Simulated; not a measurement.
# C₂H₈AlNS: single points with varied inputs

How do the results and run time of C₂H₈AlNS respond when the settings are drawn wide?

Method: the settings change from run to run; program: unnamed code, Gaussian basis.

**1. The molecule**

The structure was relaxed beforehand with PBE0-D4 in a triple-zeta def2 set.

13 atoms, charge 0, spin multiplicity 1.

Atoms are counted from 1 here; the program's logs count them from 0.

Bond lengths: C1–C2 1.475 Å, C1–H6 1.095 Å, C1–H7 1.094 Å, C1–H8 1.094 Å, C2–N3 1.292 Å, C2–Al4 2.074 Å, N3–H9 1.016 Å, N3–H10 1.016 Å, Al4–S5 2.252 Å, Al4–H11 1.598 Å, Al4–H12 1.619 Å, S5–H13 1.343 Å. Angles: C2–C1–H6 114.8°, C2–C1–H7 107.7°, C2–C1–H8 108.7°, H6–C1–H7 109.7°, H6–C1–H8 109.7°, H7–C1–H8 105.7°, C1–C2–N3 117.6°, C1–C2–Al4 127.4°, N3–C2–Al4 114.9°, C2–N3–H9 118.2°, C2–N3–H10 123.7°, H9–N3–H10 118.0°, C2–Al4–S5 100.6°, C2–Al4–H11 107.9°, C2–Al4–H12 96.2°, S5–Al4–H11 115.5°, S5–Al4–H12 112.2°, H11–Al4–H12 120.2° and more.

**2. PBEsol/aug-pcseg-2**

This run has high accuracy.

in.yaml reads:

```yaml
crystal:
  periodic: [false, false, false]
  atoms:
    - {symbol: C, position_ang: [-1.232250, 0.513703, 0.943146]}
    - {symbol: C, position_ang: [0.010924, -0.173257, 0.543835]}
    - {symbol: N, position_ang: [0.895965, -0.389179, 1.459993]}
    - {symbol: Al, position_ang: [0.590840, -0.712686, -1.372662]}
    - {symbol: S, position_ang: [0.824853, 1.316200, -2.321237]}
    - {symbol: H, position_ang: [-1.292469, 0.775668, 2.005000]}
    - {symbol: H, position_ang: [-1.322709, 1.418202, 0.334035]}
    - {symbol: H, position_ang: [-2.084665, -0.114933, 0.669221]}
    - {symbol: H, position_ang: [1.762491, -0.847300, 1.192731]}
    - {symbol: H, position_ang: [0.784430, -0.107430, 2.429361]}
    - {symbol: H, position_ang: [-0.557517, -1.634768, -1.993537]}
    - {symbol: H, position_ang: [2.013532, -1.357620, -0.948347]}
    - {symbol: H, position_ang: [-0.373124, 1.278402, -2.926739]}
basis:
  gaussian: {orbitals: aug-pcseg-2}
hamiltonian: {xc: {name: PBEsol}}
accuracy: high
output: {forces: true}
```

Run with:

```console
$ dft run in.yaml --threads 4 --pin off --events-out ev --progress --plain --max-ram 10444MiB
```

Standard output (excerpt; [...] marks lines left out):

```text
Functional definition: PBEsol
  name "PBEsol"
  cite "Perdew et al., Phys. Rev. Lett. 100, 136406 (2008) doi:10.1103/PhysRevLett.100.136406"
  cite "Perdew, Burke & Ernzerhof, Phys. Rev. Lett. 77, 3865 (1996) doi:10.1103/PhysRevLett.77.3865"
  parent pbesol
[...]
6409 factors; integrals over basis functions are off by at most 4.0e-9 eV
[...]
mean field -21070.33094725 eV, -774.3203803280 hartree, gradient 4.8e-8 eV, S^2 0.000000; 0 other end points of the search recorded, 0 dependent functions left out
[...]
reference -21070.33095580 eV, -774.3203806422 hartree; 28, 28 occupied and 394, 394 virtual orbitals, 6409 factors
Total energy: -21070.33095580 eV, -774.3203806422 hartree
Atom 0 at    -1.232250     0.513703     0.943146 Å, force     0.310628    -0.172500    -0.029993 eV/Å
Atom 1 at     0.010924    -0.173257     0.543835 Å, force    -0.349089     0.089261    -0.471585 eV/Å
Atom 2 at     0.895965    -0.389179     1.459993 Å, force     0.006447    -0.010486     0.021391 eV/Å
Atom 3 at     0.590840    -0.712686    -1.372662 Å, force    -0.068576     0.059148     0.133683 eV/Å
Atom 4 at     0.824853     1.316200    -2.321237 Å, force     0.316915     0.079510     0.128745 eV/Å
Atom 5 at    -1.292469     0.775668     2.005000 Å, force    -0.018918     0.081873     0.319140 eV/Å
Atom 6 at    -1.322709     1.418202     0.334035 Å, force    -0.055456     0.255199    -0.188450 eV/Å
Atom 7 at    -2.084665    -0.114933     0.669221 Å, force    -0.260933    -0.159710    -0.095781 eV/Å
Atom 8 at     1.762491    -0.847300     1.192731 Å, force     0.454166    -0.249879    -0.169503 eV/Å
Atom 9 at     0.784430    -0.107430     2.429361 Å, force    -0.065807     0.153066     0.508238 eV/Å
Atom 10 at    -0.557517    -1.634768    -1.993537 Å, force    -0.092786    -0.071413    -0.059236 eV/Å
Atom 11 at     2.013532    -1.357620    -0.948347 Å, force     0.119778    -0.034040     0.049833 eV/Å
Atom 12 at    -0.373124     1.278402    -2.926739 Å, force    -0.296370    -0.020029    -0.146483 eV/Å
Dipole moment:    -0.324381     0.032146     1.405934 e Å
```

It took 30 s on 4 threads, shared host; peak memory 6.5 GiB.

Largest force 0.593 eV/Å, dipole 6.93 D.

**3. B3LYP/def2-mTZVP**

Set apart from the defaults: coordinates scaled by 0.96, a point charge of -1.00 e beside it.

in.yaml reads:

```yaml
crystal:
  periodic: [false, false, false]
  atoms:
    - {symbol: C, position_ang: [-1.182960, 0.493155, 0.905420]}
    - {symbol: C, position_ang: [0.010487, -0.166327, 0.522082]}
    - {symbol: N, position_ang: [0.860126, -0.373612, 1.401594]}
    - {symbol: Al, position_ang: [0.567206, -0.684179, -1.317756]}
    - {symbol: S, position_ang: [0.791859, 1.263552, -2.228388]}
    - {symbol: H, position_ang: [-1.240771, 0.744641, 1.924800]}
    - {symbol: H, position_ang: [-1.269801, 1.361474, 0.320674]}
    - {symbol: H, position_ang: [-2.001278, -0.110336, 0.642452]}
    - {symbol: H, position_ang: [1.691991, -0.813408, 1.145021]}
    - {symbol: H, position_ang: [0.753053, -0.103133, 2.332187]}
    - {symbol: H, position_ang: [-0.535217, -1.569377, -1.913795]}
    - {symbol: H, position_ang: [1.932991, -1.303315, -0.910413]}
    - {symbol: H, position_ang: [-0.358199, 1.227266, -2.809670]}
basis:
  gaussian: {orbitals: def2-mTZVP, point_charges: [{charge: -1.00, position_ang: [5.064, -0.310, 0.295]}]}
hamiltonian: {xc: {name: B3LYP}}
output: {forces: true}
```

Launched as before.

Standard output (excerpt; [...] marks lines left out):

```text
Functional definition: B3LYP
  name "B3LYP"
  cite "Stephens, Devlin, Chabalowski & Frisch, J. Phys. Chem. 98, 11623 (1994) doi:10.1021/j100096a001"
  cite "Becke, Phys. Rev. A 38, 3098 (1988) doi:10.1103/PhysRevA.38.3098"
  cite "Lee, Yang & Parr, Phys. Rev. B 37, 785 (1988) doi:10.1103/PhysRevB.37.785"
  cite "Vosko, Wilk & Nusair, Can. J. Phys. 58, 1200 (1980) doi:10.1139/p80-159"
[...]
1183 factors; integrals over basis functions are off by at most 9.6e-4 eV
[...]
mean field -21129.12735915 eV, -776.4811086120 hartree, gradient 2.7e-5 eV, S^2 0.000000; 0 other end points of the search recorded, 0 dependent functions left out
[...]
reference -21129.12766756 eV, -776.4811199457 hartree; 28, 28 occupied and 97, 97 virtual orbitals, 1183 factors
Total energy: -21129.12766756 eV, -776.4811199457 hartree
[...]
Atom 3 at     0.567206    -0.684179    -1.317756 Å, force     0.723398    -0.808827    -0.057293 eV/Å
Atom 4 at     0.791859     1.263552    -2.228388 Å, force     1.739220     1.426597     0.027203 eV/Å
Atom 5 at    -1.240771     0.744641     1.924800 Å, force    -0.176051     0.455186     1.635508 eV/Å
Atom 6 at    -1.269801     1.361474     0.320674 Å, force    -0.238473     1.379059    -0.818895 eV/Å
Atom 7 at    -2.001278    -0.110336     0.642452 Å, force    -1.363718    -0.870524    -0.354214 eV/Å
Atom 8 at     1.691991    -0.813408     1.145021 Å, force     2.300115    -0.892040    -0.383081 eV/Å
Atom 9 at     0.753053    -0.103133     2.332187 Å, force    -0.057615     0.631647     2.143830 eV/Å
Atom 10 at    -0.535217    -1.569377    -1.913795 Å, force    -0.876054    -0.564061    -0.460315 eV/Å
Atom 11 at     1.932991    -1.303315    -0.910413 Å, force     0.428584    -0.432892     0.004723 eV/Å
Atom 12 at    -0.358199     1.227266    -2.809670 Å, force    -1.788066     0.063664    -0.940649 eV/Å
Dipole moment:    -0.009154    -0.057794     1.532427 e Å
```

It took 1.1 s on 4 threads, shared host.

Largest force 2.502 eV/Å, dipole 7.37 D.

**4. B2GP-PLYP/aug-cc-pVDZ**

in.yaml reads:

```yaml
crystal:
  periodic: [false, false, false]
  atoms:
    - {symbol: C, position_ang: [-1.232250, 0.513703, 0.943146]}
    - {symbol: C, position_ang: [0.010924, -0.173257, 0.543835]}
    - {symbol: N, position_ang: [0.895965, -0.389179, 1.459993]}
    - {symbol: Al, position_ang: [0.590840, -0.712686, -1.372662]}
    - {symbol: S, position_ang: [0.824853, 1.316200, -2.321237]}
    - {symbol: H, position_ang: [-1.292469, 0.775668, 2.005000]}
    - {symbol: H, position_ang: [-1.322709, 1.418202, 0.334035]}
    - {symbol: H, position_ang: [-2.084665, -0.114933, 0.669221]}
    - {symbol: H, position_ang: [1.762491, -0.847300, 1.192731]}
    - {symbol: H, position_ang: [0.784430, -0.107430, 2.429361]}
    - {symbol: H, position_ang: [-0.557517, -1.634768, -1.993537]}
    - {symbol: H, position_ang: [2.013532, -1.357620, -0.948347]}
    - {symbol: H, position_ang: [-0.373124, 1.278402, -2.926739]}
basis:
  gaussian: {orbitals: aug-cc-pVDZ}
hamiltonian: {xc: {name: B2GP-PLYP}}
output: {forces: true}
```

The command is unchanged.

Standard output (excerpt; [...] marks lines left out):

```text
Functional definition: B2GP-PLYP
  name "B2GP-PLYP"
  cite "Karton, Tarnopolsky, Lamère, Schatz & Martin, J. Phys. Chem. A 112, 12868 (2008) doi:10.1021/jp801805p"
  cite "Becke, Phys. Rev. A 38, 3098 (1988) doi:10.1103/PhysRevA.38.3098"
  cite "Lee, Yang & Parr, Phys. Rev. B 37, 785 (1988) doi:10.1103/PhysRevB.37.785"
[...]
1930 factors; integrals over basis functions are off by at most 9.4e-4 eV
[...]
mean field -21105.66031194 eV, -775.6187105336 hartree, gradient 4.6e-6 eV, S^2 0.000000; 0 other end points of the search recorded, 0 dependent functions left out
13 core orbitals not correlated: weight in the atoms' cores, before any rotation towards them, 1.000 or more for the frozen orbitals, at most 0.000 for the correlated occupied ones
reference -21105.66049545 eV, -775.6187172774 hartree; 15, 15 occupied and 167, 167 virtual orbitals, 1930 factors
[...]
Atom 3 at     0.590840    -0.712686    -1.372662 Å, force     0.030009    -0.414439    -0.079071 eV/Å
Atom 4 at     0.824853     1.316200    -2.321237 Å, force     0.237321     0.302154    -0.074042 eV/Å
Atom 5 at    -1.292469     0.775668     2.005000 Å, force     0.003821     0.030612     0.169669 eV/Å
Atom 6 at    -1.322709     1.418202     0.334035 Å, force    -0.002792     0.138100    -0.072086 eV/Å
Atom 7 at    -2.084665    -0.114933     0.669221 Å, force    -0.119559    -0.106554    -0.024864 eV/Å
Atom 8 at     1.762491    -0.847300     1.192731 Å, force     0.077994    -0.035234     0.007865 eV/Å
Atom 9 at     0.784430    -0.107430     2.429361 Å, force    -0.015888     0.029098     0.106973 eV/Å
Atom 10 at    -0.557517    -1.634768    -1.993537 Å, force     0.024093     0.024264     0.005534 eV/Å
Atom 11 at     2.013532    -1.357620    -0.948347 Å, force    -0.015903     0.012896    -0.000789 eV/Å
Atom 12 at    -0.373124     1.278402    -2.926739 Å, force    -0.210132     0.026695    -0.120748 eV/Å
Dipole moment:    -0.331292    -0.008513     1.498325 e Å
```

Wall time 6.5 s (4 threads, shared host); peak memory 0.78 GiB.

Largest force 0.685 eV/Å, dipole 7.37 D.

**5. PBE0/aug-cc-pVDZ**

Set apart from the defaults: atoms shaken by 0.15 Å, relativity set to scalar.

in.yaml reads:

```yaml
crystal:
  periodic: [false, false, false]
  atoms:
    - {symbol: C, position_ang: [-1.034891, 0.439867, 0.899204]}
    - {symbol: C, position_ang: [-0.214255, -0.049509, 0.659446]}
    - {symbol: N, position_ang: [1.004914, -0.299389, 1.198293]}
    - {symbol: Al, position_ang: [0.356235, -0.653547, -1.260976]}
    - {symbol: S, position_ang: [0.824936, 1.337261, -2.257553]}
    - {symbol: H, position_ang: [-1.536538, 0.652577, 2.028894]}
    - {symbol: H, position_ang: [-1.594538, 1.417239, 0.478589]}
    - {symbol: H, position_ang: [-1.979819, -0.083523, 0.781208]}
    - {symbol: H, position_ang: [1.684706, -0.663019, 1.419830]}
    - {symbol: H, position_ang: [0.779965, -0.134769, 2.393085]}
    - {symbol: H, position_ang: [-0.614157, -1.669070, -1.941828]}
    - {symbol: H, position_ang: [2.219266, -1.383532, -0.826137]}
    - {symbol: H, position_ang: [-0.531471, 1.340845, -2.881997]}
basis:
  gaussian: {orbitals: aug-cc-pVDZ}
hamiltonian: {xc: {name: PBE0}, pseudopotentials: {relativity: scalar}}
output: {forces: true}
```

Launched as before.

Standard output (excerpt; [...] marks lines left out):

```text
Functional definition: PBE0
  name "PBE0"
  cite "Adamo & Barone, J. Chem. Phys. 110, 6158 (1999) doi:10.1063/1.478522"
  cite "Perdew, Burke & Ernzerhof, Phys. Rev. Lett. 77, 3865 (1996) doi:10.1103/PhysRevLett.77.3865"
  parent pbe
[...]
1930 factors; integrals over basis functions are off by at most 8.3e-4 eV
[...]
mean field -21138.70045042 eV, -776.8329132273 hartree, gradient 3.6e-5 eV, S^2 0.000000; 0 other end points of the search recorded, 0 dependent functions left out
[...]
reference -21138.70052413 eV, -776.8329159359 hartree; 28, 28 occupied and 167, 167 virtual orbitals, 1930 factors
Total energy: -21138.70052413 eV, -776.8329159359 hartree
Relativity: scalar
Atom 0 at    -1.034891     0.439867     0.899204 Å, force   -56.496979    32.969524    18.704007 eV/Å
Atom 1 at    -0.214255    -0.049509     0.659446 Å, force    57.109923   -31.737118   -17.815582 eV/Å
[...]
Atom 3 at     0.356235    -0.653547    -1.260976 Å, force     2.961406    -0.415949    -0.516357 eV/Å
Atom 4 at     0.824936     1.337261    -2.257553 Å, force    -2.597638    -0.184494    -1.009879 eV/Å
Atom 5 at    -1.536538     0.652577     2.028894 Å, force     2.160713     0.214253    -0.096717 eV/Å
Atom 6 at    -1.594538     1.417239     0.478589 Å, force     1.535973    -1.821509    -0.416612 eV/Å
Atom 7 at    -1.979819    -0.083523     0.781208 Å, force    -0.715685    -0.823902    -1.374769 eV/Å
Atom 8 at     1.684706    -0.663019     1.419830 Å, force    17.136872   -10.317337     2.174978 eV/Å
Atom 9 at     0.779965    -0.134769     2.393085 Å, force     0.492992     0.355296    -2.829746 eV/Å
Atom 10 at    -0.614157    -1.669070    -1.941828 Å, force    -0.519630    -0.215532    -0.054063 eV/Å
Atom 11 at     2.219266    -1.383532    -0.826137 Å, force    -2.071550     0.682028    -0.410995 eV/Å
Atom 12 at    -0.531471     1.340845    -2.881997 Å, force     2.277470     0.124353     0.973611 eV/Å
Dipole moment:    -0.912860     0.096937     1.256931 e Å
```

Wall time 2.6 s (4 threads, shared host); peak memory 0.68 GiB.

Largest force 68.035 eV/Å, dipole 7.48 D.

[end of part 1 of 2]
